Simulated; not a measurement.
# Si2Mo: properties at the relaxed cell, part 4 of 4

The task, for Si2Mo: relax it again with other functionals.

DFT PBE, scalar-relativistic, plane waves, PAW. Earlier steps stand in the parts before. Steps at another level of theory say so in their titles or inputs.

### Step 5. The cell under r2SCAN

File input.yaml:

```yaml
crystal:
  lattice:
    - [4.6130378836, 0.0, 0.0]
    - [-2.3065189418, 3.9950079958, 0.0]
    - [0.0, 0.0, 6.6094224731]
  atoms:
    - { symbol: Si, position: [0.1639792765, 0.8360207235, 0.8333333333] }
    - { symbol: Si, position: [0.327958553, 0.1639792765, 0.1666666667] }
    - { symbol: Si, position: [0.8360207235, 0.672041447, 0.5] }
    - { symbol: Si, position: [0.8360207235, 0.1639792765, 0.8333333333] }
    - { symbol: Si, position: [0.672041447, 0.8360207235, 0.1666666667] }
    - { symbol: Si, position: [0.1639792765, 0.327958553, 0.5] }
    - { symbol: Mo, position: [0.5, 0.0, 0.5] }
    - { symbol: Mo, position: [0.0, 0.5, 0.1666666667] }
    - { symbol: Mo, position: [0.5, 0.5, 0.8333333333] }
basis:
  ecutwfc: 500
kpoints:
  mp_grid: { grid: [9, 9, 6] }
hamiltonian:
  xc: r2scan
scf:
  occupations: { method: gaussian, width: 0.01 }
output:
  forces: true
  stress: true
  eigenvalues: true
  write_density: true
  write_potential: true
  elf: true
  volumetric_format: npy
relax:
  adjacent_minimum: "off"
  f_tol: 0.005
  max_steps: 50
  cell: { stress_tol: 0.05 }
```

Run with:

```
dft run input.yaml --threads 2 --pin off --max-ram 5120MiB --backend cpu --events-out ev --progress --plain --runs-dir out
```

The log of the run:

```text
Warning: RAYON_NUM_THREADS=2 ignored (pool sized by the plan → 2); use --threads N
Engine: dft, aarch64-unknown-linux-gnu
Pseudopotentials: kind: paw
Pseudopotential: Si, paw, valence charge 4, recommended cutoff 500 eV (meta_gga), Si.paw
Pseudopotential: Mo, paw, valence charge 14, recommended cutoff 500 eV (meta_gga), Mo.paw
Functional definition: r2SCAN
  parameter k0 = 0.174
  parameter k1 = 0.065
  parameter a1 = 4.9479
  exchange = r2scan_x(k0 = k0, k1 = k1, a1 = a1)
  correlation = r2scan_c
Crystal: 9 atoms, lattice volume = 121.806 Å³
Basis set: ecut = 500 eV, 3115 PW (Γ), exchange–correlation on 144×144×200 points (64 copies of the dense FFT grid, shifted against one another)
Bands: 42, of which v1, the nominal top of the filled ones, is band 33 counted from 1 (32 counted from 0)
Symmetry: 12 space group operations
Space group: P6222 (ITA 180), of the structure as read, at distance tolerance 5.0e-5 Å
k-points: 48 of 486 (time reversal used)
Non-local potential: Si, projectors of the file, l = 0: 2, l = 1: 2, l = 2: 2
Non-local potential: Mo, projectors of the file, l = 0: 3, l = 1: 2, l = 2: 2, l = 3: 1
PAW form: soft (Blöchl's): semilocal exchange-correlation on the pseudo side does not see the compensation charge
PAW frozen core: Si, regenerated for the run's functional (the file was generated under x = pbe(κ = 0.804, μ = 0.2195149727645171), c = pbe(β = 0.06672455060314922))
PAW frozen core: Mo, regenerated for the run's functional (the file was generated under x = pbe(κ = 0.804, μ = 0.2195149727645171), c = pbe(β = 0.06672455060314922))
PAW one-centre angular grid: Si, 302 points (default); XC on 160 Gauss nodes
PAW one-centre angular grid: Mo, 590 points (default); XC on 160 Gauss nodes
Initial density: superposition of atomic densities (neutral atoms: chi_scale 0, normalization atom), corrected by the library's trained network
Initial wavefunctions: pseudopotential atomic-orbital guess
Functional: x = r2scan, c = r2scan; τ floored in thin density (d = 2e-4 eV/Å³)
SCF iter   1: F=—  HF=-18741.022464 eV  |F-HF|=—  |Δ(HF+E_count)|=         —  Δρ=9.55e-3  dr2=8.13e-2  dr2_τ=9.48e-2  ethr=1.77e-3  ⟨swp⟩=7.1  Hψ=8849  notcnv=0
preconditioner: auto → Resta (q_TF=auto, 2.463 Å⁻¹)  ε∞=9.3  [insulator: Δε(μ)=0.266 eV  Ē_g=7.580 eV  σ=0.010 eV  W_gap=1.00  n_scr=22 (ndim 8)  ℏωp=21.8 eV  f_vac=0.000  D(μ)=0.00/eV (n_scr^D=0)  ε∞_Penn≈9.3]
SCF iter   2: F=—  HF=-18741.132028 eV  |F-HF|=—  |Δ(HF+E_count)|=   1.10e-1  Δρ=5.98e-3  dr2=2.53e-2  dr2_τ=1.23e-3  ethr=1.23e-4  ⟨swp⟩=2.0  Hψ=3709  notcnv=0  defer=133
SCF iter   3: F=—  HF=-18741.135205 eV  |F-HF|=—  |Δ(HF+E_count)|=   3.18e-3  Δρ=1.80e-3  dr2=6.30e-3  dr2_τ=1.67e-3  ethr=3.84e-5  ⟨swp⟩=2.0  Hψ=3608  notcnv=0  defer=133
SCF iter   4: F=—  HF=-18741.134326 eV  |F-HF|=—  |Δ(HF+E_count)|=   8.79e-4  Δρ=3.32e-4  dr2=5.01e-5  dr2_τ=6.86e-6  ethr=9.55e-6  ⟨swp⟩=2.0  Hψ=2920  notcnv=0  defer=133
SCF iter   5: F=—  HF=-18741.134353 eV  |F-HF|=—  |Δ(HF+E_count)|=   2.69e-5  Δρ=9.53e-5  dr2=8.37e-6  dr2_τ=4.64e-7  ethr=7.59e-8  ⟨swp⟩=2.0  Hψ=3309  notcnv=0  defer=133
SCF iter   6: F=—  HF=-18741.134357 eV  |F-HF|=—  |Δ(HF+E_count)|=   4.22e-6  Δρ=1.93e-5  dr2=3.87e-7  dr2_τ=2.60e-8  ethr=1.27e-8  ⟨swp⟩=2.1  Hψ=2934  notcnv=0  defer=133
SCF iter   7: F=-18741.134358 eV  HF=-18741.134358 eV  |F-HF|=2.41e-8  |Δ(HF+E_count)|=   3.93e-7  Δρ=3.87e-6  dr2=1.12e-8  dr2_τ=3.57e-10  ethr=1.52e-10  ⟨swp⟩=13.9  Hψ=13775  notcnv=0
SCF 1 converged in 7 iterations: F = -18741.134358 eV  dr2 = 1.12e-8
relax step   1: F+E_penalty+E_count = -18741.13435763 eV  Δ(F+E_penalty+E_count) = +0.000e0 eV  max|allowed force component| = 1.074e-2 eV/Å  Δτ_max = 0.0000 Å  P = -3.733 GPa  Ω = 121.806 Å³  (7 SCF iters, dr2 threshold 1.00e-7 eV, accepted)
Crystal: 9 atoms, lattice volume = 118.969 Å³
Basis set: ecut = 500 eV, 3041 PW (Γ), exchange–correlation on 144×144×200 points (64 copies of the dense FFT grid, shifted against one another)
Initial density: handed on by an earlier stage of this run
Initial wavefunctions: those handed on with the density
iter 1 solved again at ethr=1.45e-6 eV; its pass at ethr=3.10e-3 eV (dr2=9.56e-4 eV) is discarded
SCF iter   1: F=—  HF=-18741.117644 eV  |F-HF|=—  |Δ(HF+E_count)|=         —  Δρ=9.46e-4  dr2=9.37e-4  dr2_τ=3.05e-2  ethr=1.45e-6  ⟨swp⟩=3.9  Hψ=11622  notcnv=0
preconditioner: auto → Resta (q_TF=auto, 2.473 Å⁻¹)  ε∞=9.1  [insulator: Δε(μ)=0.278 eV  Ē_g=7.750 eV  σ=0.010 eV  W_gap=1.00  n_scr=22 (ndim 8)  ℏωp=22.1 eV  f_vac=0.000  D(μ)=0.00/eV (n_scr^D=0)  ε∞_Penn≈9.1]
SCF iter   2: F=—  HF=-18741.156775 eV  |F-HF|=—  |Δ(HF+E_count)|=   3.91e-2  Δρ=7.95e-4  dr2=5.73e-4  dr2_τ=2.67e-5  ethr=1.42e-6  ⟨swp⟩=2.5  Hψ=4065  notcnv=0
SCF iter   3: F=—  HF=-18741.156974 eV  |F-HF|=—  |Δ(HF+E_count)|=   1.99e-4  Δρ=2.53e-4  dr2=1.52e-4  dr2_τ=2.71e-5  ethr=8.68e-7  ⟨swp⟩=2.0  Hψ=3455  notcnv=0
SCF iter   4: F=—  HF=-18741.156952 eV  |F-HF|=—  |Δ(HF+E_count)|=   2.23e-5  Δρ=9.23e-5  dr2=9.06e-6  dr2_τ=3.37e-6  ethr=2.31e-7  ⟨swp⟩=2.0  Hψ=2764  notcnv=0
SCF iter   5: F=—  HF=-18741.156953 eV  |F-HF|=—  |Δ(HF+E_count)|=   1.45e-6  Δρ=2.93e-5  dr2=1.06e-6  dr2_τ=5.69e-8  ethr=1.37e-8  ⟨swp⟩=2.0  Hψ=3024  notcnv=0
SCF iter   6: F=-18741.156953 eV  HF=-18741.156953 eV  |F-HF|=2.19e-7  |Δ(HF+E_count)|=   6.93e-8  Δρ=1.43e-5  dr2=4.27e-7  dr2_τ=9.52e-9  ethr=1.36e-9  ⟨swp⟩=8.9  Hψ=12613  notcnv=0
SCF 2 converged in 6 iterations: F = -18741.156953 eV  dr2 = 4.27e-7
relax step   2: F+E_penalty+E_count = -18741.15695297 eV  Δ(F+E_penalty+E_count) = -2.260e-2 eV  max|allowed force component| = 3.494e-2 eV/Å  Δτ_max = 0.0010 Å  P = +1.348 GPa  Ω = 118.969 Å³  energy of the carried Pulay correction = +6.076e-4 eV  (6 SCF iters, dr2 threshold 9.00e-7 eV, accepted)
Crystal: 9 atoms, lattice volume = 119.707 Å³
Basis set: ecut = 500 eV, 3101 PW (Γ), exchange–correlation on 144×144×200 points (64 copies of the dense FFT grid, shifted against one another)
iter 1 solved again at ethr=1.37e-7 eV; its pass at ethr=3.10e-3 eV (dr2=9.06e-5 eV) is discarded
SCF iter   1: F=—  HF=-18741.157047 eV  |F-HF|=—  |Δ(HF+E_count)|=         —  Δρ=2.52e-4  dr2=5.19e-5  dr2_τ=2.19e-3  ethr=1.37e-7  ⟨swp⟩=3.1  Hψ=11197  notcnv=0
preconditioner: auto → Resta (q_TF=auto, 2.471 Å⁻¹)  ε∞=9.2  [insulator: Δε(μ)=0.287 eV  Ē_g=7.702 eV  σ=0.010 eV  W_gap=1.00  n_scr=22 (ndim 8)  ℏωp=22.0 eV  f_vac=0.000  D(μ)=0.00/eV (n_scr^D=0)  ε∞_Penn≈9.2]
SCF iter   2: F=—  HF=-18741.159966 eV  |F-HF|=—  |Δ(HF+E_count)|=   2.92e-3  Δρ=2.24e-4  dr2=4.79e-5  dr2_τ=1.34e-6  ethr=7.86e-8  ⟨swp⟩=2.0  Hψ=4032  notcnv=0
SCF iter   3: F=—  HF=-18741.159973 eV  |F-HF|=—  |Δ(HF+E_count)|=   7.24e-6  Δρ=1.03e-4  dr2=7.74e-6  dr2_τ=2.30e-6  ethr=7.25e-8  ⟨swp⟩=2.0  Hψ=2965  notcnv=0
SCF iter   4: F=—  HF=-18741.159976 eV  |F-HF|=—  |Δ(HF+E_count)|=   2.88e-6  Δρ=3.16e-5  dr2=1.33e-6  dr2_τ=3.64e-7  ethr=1.17e-8  ⟨swp⟩=2.8  Hψ=3504  notcnv=0
SCF iter   5: F=-18741.159976 eV  HF=-18741.159976 eV  |F-HF|=8.63e-9  |Δ(HF+E_count)|=   1.01e-7  Δρ=5.63e-6  dr2=4.71e-8  dr2_τ=7.24e-10  ethr=1.36e-9  ⟨swp⟩=10.0  Hψ=13943  notcnv=0
SCF 3 converged in 5 iterations: F = -18741.159976 eV  dr2 = 4.71e-8
relax step   3: F+E_penalty+E_count = -18741.15997592 eV  Δ(F+E_penalty+E_count) = -3.023e-3 eV  max|allowed force component| = 6.671e-3 eV/Å  Δτ_max = 0.0016 Å  P = -0.042 GPa  Ω = 119.707 Å³  energy of the carried Pulay correction = +4.482e-4 eV  (5 SCF iters, dr2 threshold 9.00e-7 eV, accepted)
Crystal: 9 atoms, lattice volume = 119.685 Å³
iter 1 solved again at ethr=2.69e-9 eV; its pass at ethr=3.10e-3 eV (dr2=1.78e-6 eV) is discarded
SCF iter   1: F=—  HF=-18741.159989 eV  |F-HF|=—  |Δ(HF+E_count)|=         —  Δρ=2.60e-5  dr2=1.53e-6  dr2_τ=1.83e-6  ethr=2.69e-9  ⟨swp⟩=2.1  Hψ=8757  notcnv=0
preconditioner: auto → Resta (q_TF=auto, 2.471 Å⁻¹)  ε∞=9.2  [insulator: Δε(μ)=0.286 eV  Ē_g=7.705 eV  σ=0.010 eV  W_gap=1.00  n_scr=22 (ndim 8)  ℏωp=22.0 eV  f_vac=0.000  D(μ)=0.00/eV (n_scr^D=0)  ε∞_Penn≈9.2]
SCF iter   2: F=—  HF=-18741.159992 eV  |F-HF|=—  |Δ(HF+E_count)|=   2.61e-6  Δρ=1.61e-5  dr2=4.54e-7  dr2_τ=1.75e-8  ethr=2.32e-9  ⟨swp⟩=2.0  Hψ=3344  notcnv=0
SCF iter   3: F=—  HF=-18741.159992 eV  |F-HF|=—  |Δ(HF+E_count)|=   7.29e-8  Δρ=2.92e-6  dr2=1.21e-8  dr2_τ=6.79e-9  ethr=6.88e-10  ⟨swp⟩=2.0  Hψ=2893  notcnv=0
SCF iter   4: F=-18741.159992 eV  HF=-18741.159992 eV  |F-HF|=7.09e-10  |Δ(HF+E_count)|=   3.65e-9  Δρ=1.18e-6  dr2=1.35e-9  dr2_τ=2.78e-11  ethr=4.21e-12  ⟨swp⟩=7.1  Hψ=10467  notcnv=0
SCF 4 converged in 4 iterations: F = -18741.159992 eV  dr2 = 1.35e-9
relax step   4: F+E_penalty+E_count = -18741.15999172 eV  Δ(F+E_penalty+E_count) = -1.580e-5 eV  max|allowed force component| = 1.681e-3 eV/Å  Δτ_max = 0.0003 Å  P = -0.004 GPa  Ω = 119.685 Å³  energy of the carried Pulay correction = +4.529e-4 eV  (4 SCF iters, dr2 threshold 2.78e-9 eV, accepted)
Basis set: ecut = 500 eV, 3101 PW (Γ), exchange–correlation on 144×144×192 points (64 copies of the dense FFT grid, shifted against one another)
Initial wavefunctions: pseudopotential atomic-orbital guess (no wavefunctions were taken with the density)
iter 1 solved again at ethr=1.76e-7 eV; its pass at ethr=3.10e-3 eV (dr2=1.16e-4 eV) is discarded
SCF iter   1: F=—  HF=-18741.159537 eV  |F-HF|=—  |Δ(HF+E_count)|=         —  Δρ=3.34e-5  dr2=1.44e-7  dr2_τ=1.53e-6  ethr=1.76e-7  ⟨swp⟩=3.5  Hψ=14399  notcnv=0
SCF iter   2: F=—  HF=-18741.159539 eV  |F-HF|=—  |Δ(HF+E_count)|=   1.57e-6  Δρ=1.75e-5  dr2=3.92e-8  dr2_τ=4.78e-8  ethr=2.18e-10  ⟨swp⟩=2.1  Hψ=3561  notcnv=0
SCF iter   3: F=—  HF=-18741.159539 eV  |F-HF|=—  |Δ(HF+E_count)|=   6.20e-8  Δρ=9.58e-7  dr2=7.35e-10  dr2_τ=1.90e-10  ethr=5.94e-11  ⟨swp⟩=2.6  Hψ=3658  notcnv=0
SCF iter   4: F=-18741.159539 eV  HF=-18741.159539 eV  |F-HF|=6.18e-11  |Δ(HF+E_count)|=  2.76e-10  Δρ=3.36e-7  dr2=4.30e-11  dr2_τ=1.76e-11  ethr=1.00e-12  ⟨swp⟩=6.4  Hψ=9538  notcnv=0
SCF 5 converged in 4 iterations: F = -18741.159539 eV  dr2 = 4.30e-11
relax step   5: F+E_penalty+E_count = -18741.15953900 eV  Δ(F+E_penalty+E_count) = +4.527e-4 eV  max|allowed force component| = 1.688e-3 eV/Å  Δτ_max = 0.0000 Å  P = -0.004 GPa  Ω = 119.685 Å³  stress off target by 6.56e-3 GPa  SCF on the basis re-selected at this cell (its energy is not comparable with the rows above)  (4 SCF iters)
basis re-selected at this cell: Δ(F+E_penalty+E_count) = +4.527e-4 eV, ΔP = -0.001 GPa vs the last step (what re-selecting the basis moved, of the pressure what is left beyond the Pulay correction that the steps carried, after the strain that the cell walked since its last selection, with what the two solves' SCF thresholds leave and, on support functions, any second-order correction that the steps lacked; it is no measure of the basis error at this ecutwfc). The dense FFT grid was sized anew with the basis: this SCF ran on 36×36×48 points, the steps before it on 36×36×50, so part of this shift can come from that change (see relax.cell in the input reference). This SCF's stress stands 6.56e-3 GPa from its target on what of the cell is left free (relax.cell.stress_tol is 5.00e-2 GPa) and its largest allowed force component is 1.69e-3 eV/Å (relax.f_tol is 5.00e-3 eV/Å): within both
SCF converged after 4 iterations
Free energy (F): -18741.159539 eV
Harris-Foulkes:  -18741.159539 eV  (|F-HF|=6.18e-11)
Internal energy: -18741.159539 eV  (E = F + TS)
E sigma→0 (E₀):  -18741.159539 eV
Fermi energy:    16.747642 eV
--- Per-component energies (eV) ---
  E_band       = -171.431415
  E_kinetic    = 1594.343837
  E_local      = -3411.161544  (includes V_loc(G=0)·N_el)
  E_nonlocal   = 571.217055
  E_hartree    = 1274.696067
  E_xc         = -858.543067
  E_vxc        = -1090.330634  (∫ρ·V_xc dr)
  E_paw        = -12769.165896  (= ΣΔE_a)
  E_vpaw       = -449.689206  (= ΣTr[D̂ρ^β])
  E_aug_tail   = 0.000059  (compensation charges beyond the density's cutoff)
  E_vtau       = 64.796877  (kinetic-family band-sum trace: ∫τ·v_τ [+ j·A + Jᵃ·Aᵃ] dr)
  E_ewald      = -5141.423843
  E_core_change = -1.122209  (= ΣΔE_core)
  E_smearing   = -0.000000  (= −TS)
  E_closure    = 0.000000  (closes the sum)
  Σ components = -18741.159539   (vs F -18741.159539, Δ=0.00e0)
--- Forces (eV/Å), atoms counted from 1 ---
  atom   1  Si    -0.00146160     0.00084386     0.00000000
  atom   2  Si    -0.00146160    -0.00084386    -0.00000000
  atom   3  Si    -0.00000000     0.00168771    -0.00000000
  atom   4  Si     0.00146160    -0.00084386    -0.00000000
  atom   5  Si     0.00146160     0.00084386     0.00000000
  atom   6  Si    -0.00000000    -0.00168771     0.00000000
  atom   7  Mo    -0.00000000     0.00000000    -0.00000000
  atom   8  Mo     0.00000000    -0.00000000    -0.00000000
  atom   9  Mo     0.00000000     0.00000000     0.00000000
  max |Σ_I F_I| component: 8.17e-17 eV/Å
--- Stress (GPa, compression-positive) ---
       -0.006556       0.000000      -0.000000
       -0.000000      -0.006556       0.000000
        0.000000       0.000000       0.000500
  P = ⅓ Tr σ = -0.0042 GPa (-0.042 kbar)
--- Band table (eV; the first three rows and the last of 48) ---
  k-point 0: bands = ["-46.3967", "-46.3626", "-46.3626", "-19.9186", "-19.9168", "-19.9168", "-19.9021", "-19.9021", "-19.8069", "-19.7481", "-19.7481", "-19.7304", "1.8392", "5.1128", "5.1128", "8.9398", "9.6837", "9.6837", "10.3849", "10.3849", "11.2381", "11.4474", "11.4474", "11.7772", "12.8039", "12.8039", "13.2979", "13.2979", "13.4929", "13.4929", "13.7554", "14.4172", "15.8120", "18.9000", "19.2227", "19.2227", "19.3887", "19.4794", "19.6400", "19.6400", "19.9043", "19.9043"]
  k-point 1: bands = ["-46.3953", "-46.3700", "-46.3566", "-19.9467", "-19.9143", "-19.9106", "-19.8932", "-19.8789", "-19.8082", "-19.7740", "-19.7385", "-19.7257", "1.9479", "4.2550", "5.9697", "9.0265", "9.5455", "9.9699", "10.0970", "10.6391", "10.7303", "11.2514", "11.3329", "11.5256", "13.0717", "13.0732", "13.1747", "13.5257", "13.5740", "13.5913", "13.8824", "14.4539", "16.0394", "18.9943", "19.0143", "19.2696", "19.3948", "19.4056", "19.4066", "19.4189", "19.7541", "19.9647"]
  k-point 2: bands = ["-46.3914", "-46.3778", "-46.3527", "-19.9657", "-19.9164", "-19.9034", "-19.8879", "-19.8370", "-19.8107", "-19.7969", "-19.7616", "-19.7107", "2.2681", "3.4591", "6.7500", "9.2693", "9.3827", "9.6047", "9.9103", "10.7770", "10.8657", "11.0057", "11.0511", "11.2735", "12.8786", "13.0745", "13.0930", "13.2227", "13.8863", "14.2436", "14.4078", "14.8137", "16.3115", "18.9138", "18.9138", "19.0992", "19.3332", "19.4133", "19.4914", "19.5927", "19.6249", "19.6903"]
  k-point 47: bands = ["-46.3847", "-46.3682", "-46.3682", "-19.9677", "-19.9564", "-19.9564", "-19.8615", "-19.8615", "-19.8356", "-19.7458", "-19.7458", "-19.7042", "5.0297", "5.0297", "5.3339", "6.4884", "6.4884", "7.9170", "10.2687", "10.5166", "10.5166", "11.4430", "12.6369", "12.6369", "13.1638", "13.1638", "13.2660", "13.3184", "14.7489", "14.7489", "15.1195", "15.1195", "16.0602", "17.4411", "17.9820", "17.9820", "18.6476", "18.6476", "18.8197", "19.1160", "19.1160", "20.1731"]
--- Relaxed structure (4 steps of the walk, 4 accepted, 1 SCFs on fresh bases) ---
  F+E_penalty+E_count = -18741.15953900 eV   max|allowed force component| = 1.688e-3 eV/Å   (the final SCF, on the basis selected at the relaxed cell)
  cell:  # Å, volume = 119.6854 Å³
    - [4.584071855859643, 0.0, 0.0]
    - [-2.2920359279298217, 3.9699226799477287, -1.2934634569981448e-35]
    - [0.0, -2.139932247891878e-35, 6.57669745258899]
  atoms:
    - { symbol: Si, position: [0.16386960515246662, 0.8361303948475335, 0.8333333333333334] }
    - { symbol: Si, position: [0.32773921030493325, 0.16386960515246665, 0.1666666666666667] }
    - { symbol: Si, position: [0.8361303948475334, 0.6722607896950666, 0.5] }
    - { symbol: Si, position: [0.8361303948475333, 0.16386960515246665, 0.8333333333333334] }
    - { symbol: Si, position: [0.6722607896950669, 0.8361303948475335, 0.1666666666666667] }
    - { symbol: Si, position: [0.16386960515246665, 0.3277392103049333, 0.5] }
    - { symbol: Mo, position: [0.5, -6.030871937193948e-21, 0.5] }
    - { symbol: Mo, position: [4.491968778764005e-37, 0.5, 0.1666666666666667] }
    - { symbol: Mo, position: [0.5, 0.5, 0.8333333333333334] }
```

Wall time 2.3 min (2 threads of Arm Neoverse V2, shared host); peak memory 0.71 GiB.

Relaxation path:

```
step  energy from step 1 (eV/cell)  largest force component (eV/Å)  pressure (GPa)  volume (Å³)
   1                        0.0000                          0.0107           -3.73       121.81
   2                       -0.0226                          0.0349            1.35       118.97
   3                       -0.0256                          0.0067           -0.04       119.71
   4                       -0.0256                          0.0017            0.00       119.69
   5                       -0.0252                          0.0017            0.00       119.69
```

Step 1 is the start. Step 5 repeats the geometry before it on a plane-wave basis chosen anew for that cell, so its energy need not be comparable with the rows above.

|  | before | after | change |
| --- | --- | --- | --- |
| a (Å) | 4.613 | 4.584 | -0.6 % |
| b (Å) | 4.613 | 4.584 | -0.6 % |
| c (Å) | 6.609 | 6.577 | -0.5 % |
| volume (Å³/atom) | 13.53 | 13.30 | -1.7 % |
| shortest distance (Å) | 2.563 | 2.549 | -0.5 % |
| space group (0.01 Å) | P6_222 | P6_222 | same |

Forces and stress were held to the start's 12 operations: a distortion of lower symmetry was not tested.

Density in a lattice plane of the grid's cell (edges 4.58 and 4.58 Å, at 0.167 of the third edge), which holds Si and Mo.

Ten even steps from ' ' (0.07 e/Å³) to '@' (6.47 e/Å³):
```
                                                
                                                
                                                
                                                
      ..                                        
..::::::....                                    
==++++++--::..                              ..::
%%%%%%##==::..                            ..--**
@@@@@@##==..                            ..--**@@
@@@@@@**--..                          ..--**@@@@
@@@@**--..                            ..==##@@@@
%%**--..                            ..::==##%%%%
==::..                              ..::--++++++
..                                    ....::::::
                                          ..    
                                                
                                                
                                                
                                                
                                                
```
Columns run along the first of these edges and rows up along the second, over one cell in 24 and 20 even steps from the bottom left corner. Atoms in the plane (fractional): Si at (0.33, 0.16), Si at (0.67, 0.84), Mo at (1.00, 0.50).

ELF in the same plane.

Ten even steps from ' ' (0.21) to '@' (0.75):
```
##%%%%@@@@@@@@%%##**++++++**++--::....::==##%%%%
####%%%%%%%%%%##**++++****++::        ..==##%%%%
**++++++++++======++**##**--  ..--::  ::**%%%%##
::............::--++##%%**::  ..::..::++%%@@##==
    ......    ..--**%%%%**::      ::**%%@@##--..
::==++**++::....--**%%%%**--....--**@@@@**--    
##@@@@@@%%++::..--**%%%%##++==++##%%%%++::  ::++
@@%%@@@@@@**::..--++####******####**==::..--##@@
++++%%@@%%==....--++++++++++++++++--....--##@@%%
::++%%@@##::  ..--==++++++++++==--..  ::##@@%%++
++%%@@##--....--++++++++++++++++--....==%%@@%%++
@@@@##--..::==**####******####++--..::**@@@@@@%%
##++::  ::++%%%%##++==++##%%%%**--..::++%%@@@@@@
::    --**@@@@**--....--**%%%%**--....::++**++==
  ..--##@@%%**::      ::**%%%%**--..    ......  
::==##@@%%++::..::..  ::**%%##++--::............
**##%%%%**::  ::--..  --**##**++======++++++++++
##%%%%##==..        ::++****++++**##%%%%%%%%%%##
##%%%%##==::....::--++**++++++**##%%@@@@@@@@%%%%
##%%%%%%####**********++++++**********####%%%%%%
```
Columns run along the first of these edges and rows up along the second, over one cell in 24 and 20 even steps from the bottom left corner. Atoms in the plane (fractional): Si at (0.33, 0.16), Si at (0.67, 0.84), Mo at (1.00, 0.50).

Both are smooth fields of the valence electrons: close to the nuclei they are not physical.

The highest ELF values outside the cores: 0.75 on the Si–Mo line, 0.9 Å from Si; 0.72 beside Si, off the lines to its neighbours, 0.9 Å from Si.

### Step 6. Relaxed cells side by side

Lengths are those of the vectors of the cell that was run.

```csv
functional,a (Å),b (Å),c (Å),volume (Å³/atom),against the listed cell,gap on the mesh (eV)
PBE,4.613,4.613,6.609,13.53,+1.7 %,0.19
PBEsol,4.574,4.574,6.567,13.22,-0.7 %,0.17
PBE+D3(BJ),4.558,4.558,6.545,13.09,-1.7 %,0.18
LDA,4.550,4.550,6.532,13.01,-2.2 %,0.15
r2SCAN,4.584,4.584,6.577,13.30,-0.1 %,0.29
```

### Step 7. Reading

This closing draws on all 4 parts.

The volumes rise in the order LDA, PBE+D3(BJ), PBEsol, r2SCAN, PBE, over 4.0 %.
